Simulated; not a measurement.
# Ru: how the settings move a single-point run

Aim: see which settings change the result for Ru, by how much, and at what cost.

Method: reference: DFT, PBE, PAW with the program's default frozen-core files, fully relativistic files with spin-orbit coupling.

### 1 The starting structure

Symmetry: P6_3/mmc, No. 194, hexagonal system. Conventional cell: a = 2.706 Å, b = 2.706 Å, c = 4.282 Å, α = 90.00°, β = 90.00°, γ = 120.00°. Ru (site symmetry -6m2) is surrounded by 12 Ru at 2.65 to 2.71 Å.

Structure file:

```cif
data_structure
_symmetry_space_group_name_H-M 'P 1'
_symmetry_Int_Tables_number 1
_cell_length_a 2.7058
_cell_length_b 2.7058
_cell_length_c 4.2819
_cell_angle_alpha 90.000
_cell_angle_beta 90.000
_cell_angle_gamma 120.000
_cell_volume 27.15
loop_
_atom_site_label
_atom_site_type_symbol
_atom_site_fract_x
_atom_site_fract_y
_atom_site_fract_z
_atom_site_occupancy
Ru1 Ru 0.33333 0.66667 0.25000 1
Ru2 Ru 0.66667 0.33333 0.75000 1
```

### 2 The reference run

Input file input.yaml:

```yaml
crystal:
  lattice:
    - [2.7057993342, 0.0, 0.0]
    - [-1.3528996671, 2.343290961, 0.0]
    - [0.0, 0.0, 4.2819]
  atoms:
    - { symbol: Ru, position: [0.3333333333, 0.6666666667, 0.25] }
    - { symbol: Ru, position: [0.6666666667, 0.3333333333, 0.75] }
kpoints:
  mp_grid: { grid: [14, 14, 8] }
  band_path:
    path:
      - [0.0, 0.0, 0.0]
      - [0.5, 0.0, 0.0]
      - [0.3333333333, 0.3333333333, 0.0]
      - [0.0, 0.0, 0.0]
      - [0.0, 0.0, 0.5]
      - [0.5, 0.0, 0.5]
      - [0.3333333333, 0.3333333333, 0.5]
      - [0.0, 0.0, 0.5]
      - [0.5, 0.0, 0.5]
    npoints: 5
scf:
  occupations: { method: fermi_dirac, width: 0.03 }
hamiltonian:
  xc: pbe
  pseudopotentials: { kind: paw_fr }
output:
  forces: true
  stress: true
  eigenvalues: true
  efg: { contact_densities: true }
magnetization:
  noncollinear: true
  spin_orbit: true
```

On the command line:

```sh
$ dft run input.yaml --threads 1 --pin off --max-ram 2048MiB --backend cpu --events-out ev --progress --plain --runs-dir out
```

Excerpt of the output:

```text
[...]
Basis set: ecut = 420 eV, 537 PW (Γ), exchange–correlation on 40×40×60 points (8 copies of the dense FFT grid, shifted against one another)
[...]
Magnetic group: BNS 194.264 (UNI 1494), of the structure as read, at distance tolerance 3.0e-5 Å
k-points: 120 of 1568
[...]
SCF iter   1: F=—  HF=-11761.774812 eV  |F-HF|=—  |Δ(HF+E_count)|=         —  Δρ=1.23e-1  dr2=3.96e0  dr2_m=0.00e0 (ungated)  ethr=3.10e-3  |M|=0.00e0 ∫|m|=0.00e0 μB  |m|>n=0.0e0 m-floor=0.0e0 τ_xc=0.0e0  β_m=0.30  ⟨swp⟩=8.2  Hψ=11515  notcnv=0
preconditioner: auto → none  [metal: Δε(μ)=0.007 eV  Ē_g=6.177 eV  σ=0.030 eV  W_gap=0.05  n_scr=8 (ndim 8)  ℏωp=28.5 eV  f_vac=0.000  D(μ)=2.18/eV (n_scr^D=22)  sad-step TF]
SCF iter   2: F=—  HF=-11761.052375 eV  |F-HF|=—  |Δ(HF+E_count)|=   7.22e-1  Δρ=8.15e-2  dr2=1.74e0  dr2_m=0.00e0 (ungated)  ethr=3.10e-3  |M|=0.00e0 ∫|m|=0.00e0 μB  |m|>n=0.0e0 m-floor=0.0e0 τ_xc=0.0e0  β_m=0.58  ⟨swp⟩=2.5  Hψ=4286  notcnv=0  defer=214
[...]
SCF iter   6: F=—  HF=-11760.516614 eV  |F-HF|=—  |Δ(HF+E_count)|=   1.65e-6  Δρ=2.27e-5  dr2=1.08e-7  dr2_m=0.00e0 (ungated)  ethr=2.35e-8  |M|=0.00e0 ∫|m|=0.00e0 μB  |m|>n=0.0e0 m-floor=0.0e0 τ_xc=0.0e0  β_m=0.87  ⟨swp⟩=2.9  Hψ=4128  notcnv=0  defer=214
SCF iter   7: F=-11760.516614 eV  HF=-11760.516614 eV  |F-HF|=5.38e-10  |Δ(HF+E_count)|=   1.82e-8  Δρ=2.00e-6  dr2=8.61e-10  dr2_m=0.00e0 (ungated)  ethr=3.13e-10  |M|=0.00e0 ∫|m|=0.00e0 μB  |m|>n=0.0e0 m-floor=0.0e0 τ_xc=0.0e0  ⟨swp⟩=7.2  Hψ=8421  notcnv=0
[...]
SCF converged after 7 iterations
Magnetization: |M| = 0.0000 μB,  M = (+0.0000, +0.0000, +0.0000) μB
[...]
Free energy (F): -11760.516614 eV
[...]
E sigma→0 (E₀):  -11760.513375 eV
[...]
Fermi energy:    23.525980 eV
[...]
  P = ⅓ Tr σ = 4.6893 GPa (46.893 kbar)
[...]
```

It took 34 s on 1 thread of Arm Neoverse V1, shared host; peak memory 0.55 GiB.

### 3 Changing settings: xc rpbe, xc_grid 2

Changes to input.yaml since step 2:

```diff
@@ -25,3 +25,3 @@
 hamiltonian:
-  xc: pbe
+  xc: rpbe
   pseudopotentials: { kind: paw_fr }
@@ -35 +35,3 @@
   spin_orbit: true
+basis:
+  xc_grid: 2
```

On the command line:

```sh
$ dft run input.yaml --threads 1 --pin off --max-ram 2048MiB --backend cpu --events-out ev --progress --plain --runs-dir out
```

Standard output:

```text
Engine: dft
Pseudopotentials: kind: paw_fr
Pseudopotential: Ru, paw_fr, valence charge 16, recommended cutoff 420 eV (normal)#standard-fr
Functional definition: RPBE
  parameter kappa = 0.804
  parameter beta = 0.06672455060314922
  exchange = rpbe_x(kappa = kappa, mu = beta*pi^2/3)
  correlation = pbe_c(beta = beta)
non-collinear run that drives no moment, with spin-orbit: no starting moment large enough to seed its density (crystal.atoms[].spin), no starting occupations that ask for one, no magnetisation constraint and no magnetic field, so the semilocal B_xc is pinned to zero
Crystal: 2 atoms, lattice volume = 27.149 Å³
Basis set: ecut = 420 eV, 537 PW (Γ), exchange–correlation on 40×40×60 points (8 copies of the dense FFT grid, shifted against one another)
Bands: 40, of which v1, the nominal top of the filled ones, is band 32 counted from 1 (31 counted from 0)
Symmetry: 24 space group operations + 24 with time reversal
Magnetic group: BNS 194.264 (UNI 1494), of the structure as read, at distance tolerance 3.0e-5 Å
k-points: 120 of 1568
Projection manifold: j_resolved (fully-relativistic pseudo-atomic orbitals)
Non-local potential: Ru, projectors of the file, l = 0: 3, l = 1: 4, l = 2: 4, l = 3: 2
PAW form: soft (Blöchl's): semilocal exchange-correlation on the pseudo side does not see the compensation charge
PAW frozen core: Ru, regenerated for the run's functional, and the local potential with it (the file was generated under x = pbe(κ = 0.804, μ = 0.2195149727645171), c = pbe(β = 0.06672455060314922))
PAW one-centre angular grid: Ru, 590 points (default); XC on 64 Gauss nodes
Initial density: superposition of atomic densities (chi_scale 0.1, normalization cell)
Initial wavefunctions: pseudopotential atomic-orbital guess
Functional: x = rpbe, c = pbe(β = 0.06672455060314922)
SCF iter   1: F=—  HF=-11776.239639 eV  |F-HF|=—  |Δ(HF+E_count)|=         —  Δρ=1.19e-1  dr2=3.76e0  dr2_m=0.00e0 (ungated)  ethr=3.10e-3  |M|=0.00e0 ∫|m|=0.00e0 μB  |m|>n=0.0e0 m-floor=0.0e0 τ_xc=0.0e0  β_m=0.30  ⟨swp⟩=8.2  Hψ=11501  notcnv=0
preconditioner: auto → none  [metal: Δε(μ)=0.005 eV  Ē_g=6.155 eV  σ=0.030 eV  W_gap=0.04  n_scr=8 (ndim 8)  ℏωp=28.5 eV  f_vac=0.000  D(μ)=2.18/eV (n_scr^D=22)  sad-step TF]
SCF iter   2: F=—  HF=-11775.569233 eV  |F-HF|=—  |Δ(HF+E_count)|=   6.70e-1  Δρ=7.97e-2  dr2=1.66e0  dr2_m=0.00e0 (ungated)  ethr=3.10e-3  |M|=0.00e0 ∫|m|=0.00e0 μB  |m|>n=0.0e0 m-floor=0.0e0 τ_xc=0.0e0  β_m=0.59  ⟨swp⟩=2.9  Hψ=4427  notcnv=0  defer=214
SCF iter   3: F=—  HF=-11775.062912 eV  |F-HF|=—  |Δ(HF+E_count)|=   5.06e-1  Δρ=1.05e-2  dr2=1.04e-2  dr2_m=0.00e0 (ungated)  ethr=3.10e-3  |M|=0.00e0 ∫|m|=0.00e0 μB  |m|>n=0.0e0 m-floor=0.0e0 τ_xc=0.0e0  β_m=0.79  ⟨swp⟩=2.1  Hψ=4241  notcnv=0  defer=214
SCF iter   4: F=—  HF=-11775.072584 eV  |F-HF|=—  |Δ(HF+E_count)|=   9.67e-3  Δρ=1.18e-3  dr2=3.09e-4  dr2_m=0.00e0 (ungated)  ethr=3.26e-5  |M|=0.00e0 ∫|m|=0.00e0 μB  |m|>n=0.0e0 m-floor=0.0e0 τ_xc=0.0e0  β_m=0.81  ⟨swp⟩=2.0  Hψ=5151  notcnv=0  defer=214
SCF iter   5: F=—  HF=-11775.072499 eV  |F-HF|=—  |Δ(HF+E_count)|=   8.49e-5  Δρ=1.89e-4  dr2=6.70e-6  dr2_m=0.00e0 (ungated)  ethr=9.66e-7  |M|=0.00e0 ∫|m|=0.00e0 μB  |m|>n=0.0e0 m-floor=0.0e0 τ_xc=0.0e0  β_m=0.85  ⟨swp⟩=2.9  Hψ=4328  notcnv=0  defer=214
SCF iter   6: F=—  HF=-11775.072498 eV  |F-HF|=—  |Δ(HF+E_count)|=   6.74e-7  Δρ=3.12e-5  dr2=1.48e-7  dr2_m=0.00e0 (ungated)  ethr=2.10e-8  |M|=0.00e0 ∫|m|=0.00e0 μB  |m|>n=0.0e0 m-floor=0.0e0 τ_xc=0.0e0  β_m=0.80  ⟨swp⟩=2.8  Hψ=4211  notcnv=0  defer=214
SCF iter   7: F=-11775.072498 eV  HF=-11775.072498 eV  |F-HF|=7.37e-10  |Δ(HF+E_count)|=   3.05e-8  Δρ=3.99e-6  dr2=2.29e-9  dr2_m=0.00e0 (ungated)  ethr=3.13e-10  |M|=0.00e0 ∫|m|=0.00e0 μB  |m|>n=0.0e0 m-floor=0.0e0 τ_xc=0.0e0  ⟨swp⟩=7.2  Hψ=8687  notcnv=0
SCF 1 converged in 7 iterations: F = -11775.072498 eV  dr2 = 2.29e-9
NSCF: frozen V_eff on 41 k-points
SCF converged after 7 iterations
Magnetization: |M| = 0.0000 μB,  M = (+0.0000, +0.0000, +0.0000) μB
Absolute magnetization: 0.0000 μB (∫|m|)
  site 0: m = (+0.0000, +0.0000, +0.0000) μB, |m| = 0.0000 μB  (R = 1.09 Å)
  site 1: m = (+0.0000, +0.0000, +0.0000) μB, |m| = 0.0000 μB  (R = 1.09 Å)
Free energy (F): -11775.072498 eV
Harris-Foulkes:  -11775.072498 eV  (|F-HF|=7.37e-10)
Internal energy: -11775.066046 eV  (E = F + TS)
E sigma→0 (E₀):  -11775.069272 eV
Entropy (-TS):   -0.006452 eV (-3.226 meV/atom)
Fermi energy:    23.603514 eV
--- Per-component energies (eV) ---
  E_band       = -104.211097
  E_kinetic    = 1028.737044
  E_local      = -2513.539785  (includes V_loc(G=0)·N_el)
  E_nonlocal   = 683.526599
  E_hartree    = 808.901263
  E_xc         = -381.744108
  E_vxc        = -478.812144  (∫ρ·V_xc dr)
  E_paw        = -6938.290318  (= ΣΔE_a)
  E_vpaw       = -441.926719  (= ΣTr[D̂ρ^β])
  E_aug_tail   = -0.000371  (compensation charges beyond the density's cutoff)
  E_ewald      = -4462.456013
  E_core_change = -0.200357  (= ΣΔE_core)
  E_smearing   = -0.006452  (= −TS)
  E_closure    = -0.000000  (closes the sum)
  Σ components = -11775.072498   (vs F -11775.072498, Δ=0.00e0)
--- Forces (eV/Å), atoms counted from 1 ---
  atom   1  Ru     0.00000000     0.00000000     0.00000000
  atom   2  Ru     0.00000000    -0.00000000     0.00000000
  max |Σ_I F_I| component: 2.78e-17 eV/Å
--- Stress (GPa, compression-positive) ---
        9.633761      -0.000000       0.000000
        0.000000       9.633761       0.000000
        0.000000       0.000000       8.160285
  P = ⅓ Tr σ = 9.1426 GPa (91.426 kbar)
--- PAW observables at the nuclei: V_zz in 10²¹ V/m², potentials from the cell's mean, atoms counted from 1 ---
  atom   1  Ru V_zz =    -0.892334   η = 0.0000   by run symmetry: allowed
            electrostatic potential = -6808.683178 V   contact ρ = 721230.287095 e/Å³
  atom   2  Ru V_zz =    -0.892334   η = 0.0000   by run symmetry: allowed
            electrostatic potential = -6808.683178 V   contact ρ = 721230.287095 e/Å³
--- Band table (eV; the first three rows and the last of 120) ---
  k-point 0: bands = ["-49.5170", "-49.5170", "-49.3116", "-49.3116", "-21.7730", "-21.7730", "-21.2888", "-21.2888", "-18.6248", "-18.6248", "-18.0097", "-18.0097", "-17.8282", "-17.8282", "-17.8015", "-17.8015", "15.6480", "15.6480", "17.4123", "17.4123", "20.8831", "20.8831", "21.1443", "21.1443", "21.1585", "21.1585", "21.5341", "21.5341", "21.8337", "21.8337", "22.1742", "22.1742", "22.3173", "22.3173", "24.7027", "24.7027", "24.8813", "24.8813", "24.8946", "24.8946"]
  k-point 1: bands = ["-49.5093", "-49.5093", "-49.3196", "-49.3196", "-21.7528", "-21.7528", "-21.3055", "-21.3055", "-18.5973", "-18.5973", "-18.0029", "-18.0029", "-17.8368", "-17.8368", "-17.8351", "-17.8351", "15.8226", "15.8226", "17.4704", "17.4704", "20.7989", "20.7989", "20.9922", "20.9922", "21.1140", "21.1140", "21.4467", "21.4467", "21.7238", "21.7238", "22.4215", "22.4215", "22.5305", "22.5305", "24.3178", "24.3178", "24.7265", "24.7265", "24.8826", "24.8826"]
  k-point 2: bands = ["-49.4873", "-49.4873", "-49.3421", "-49.3421", "-21.6959", "-21.6959", "-21.3537", "-21.3537", "-18.5173", "-18.5173", "-17.9834", "-17.9834", "-17.9356", "-17.9356", "-17.8550", "-17.8550", "16.3132", "16.3132", "17.6146", "17.6146", "20.6769", "20.6769", "20.8039", "20.8039", "20.9441", "20.9441", "21.2204", "21.2204", "21.4599", "21.4599", "22.9572", "22.9572", "23.0348", "23.0348", "23.0529", "23.0529", "24.7018", "24.7018", "24.8273", "24.8273"]
  k-point 119: bands = ["-49.2960", "-49.2960", "-49.2960", "-49.2960", "-21.7953", "-21.7953", "-21.7749", "-21.7749", "-18.7087", "-18.7087", "-18.4788", "-18.4788", "-18.3032", "-18.3032", "-18.0928", "-18.0928", "18.7603", "18.7603", "18.8105", "18.8105", "19.5828", "19.5828", "19.5888", "19.5888", "20.8447", "20.8447", "20.9159", "20.9159", "22.3812", "22.3812", "22.5781", "22.5781", "24.8509", "24.8509", "24.8943", "24.8943", "31.5498", "31.5498", "31.6339", "31.6339"]
```

Wall time 36 s (1 thread of Arm Neoverse V1, shared host); peak memory 0.56 GiB.

A change of functional puts the total energy on another scale; the pressure goes from 4.7 to 9.1 GPa. At this fixed cell a higher pressure means that this functional prefers a larger volume than the reference.

### 4 Side by side

| run | ending | energy change | pressure (GPa) | gap (eV) | force (eV/Å) | cycles | time |
| --- | --- | --- | --- | --- | --- | --- | --- |
| reference | converged | - | 4.7 | 0.00 | 0.00 | 7 | 34 s |
| 1: xc rpbe, xc_grid 2 | converged | not comparable | 9.1 | 0.00 | 0.00 | 7 | 36 s |

Residual by cycle in the longest SCF loop of each run; runs are numbered as in the table. The quantity is the density residual dr2, in eV.

| cycle | reference | run 1 |
| --- | --- | --- |
| 1 | 3.96 | 3.76 |
| 2 | 1.74 | 1.66 |
| 3 | 0.0108 | 0.0104 |
| 4 | 3.5e-4 | 3.1e-4 |
| 5 | 7.5e-6 | 6.7e-6 |
| 6 | 1.1e-7 | 1.5e-7 |
| 7 | 8.6e-10 | 2.3e-9 |

A change of functional puts the total energy on another scale; the pressure goes from 4.7 to 9.1 GPa. At this fixed cell a higher pressure means that this functional prefers a larger volume than the reference.
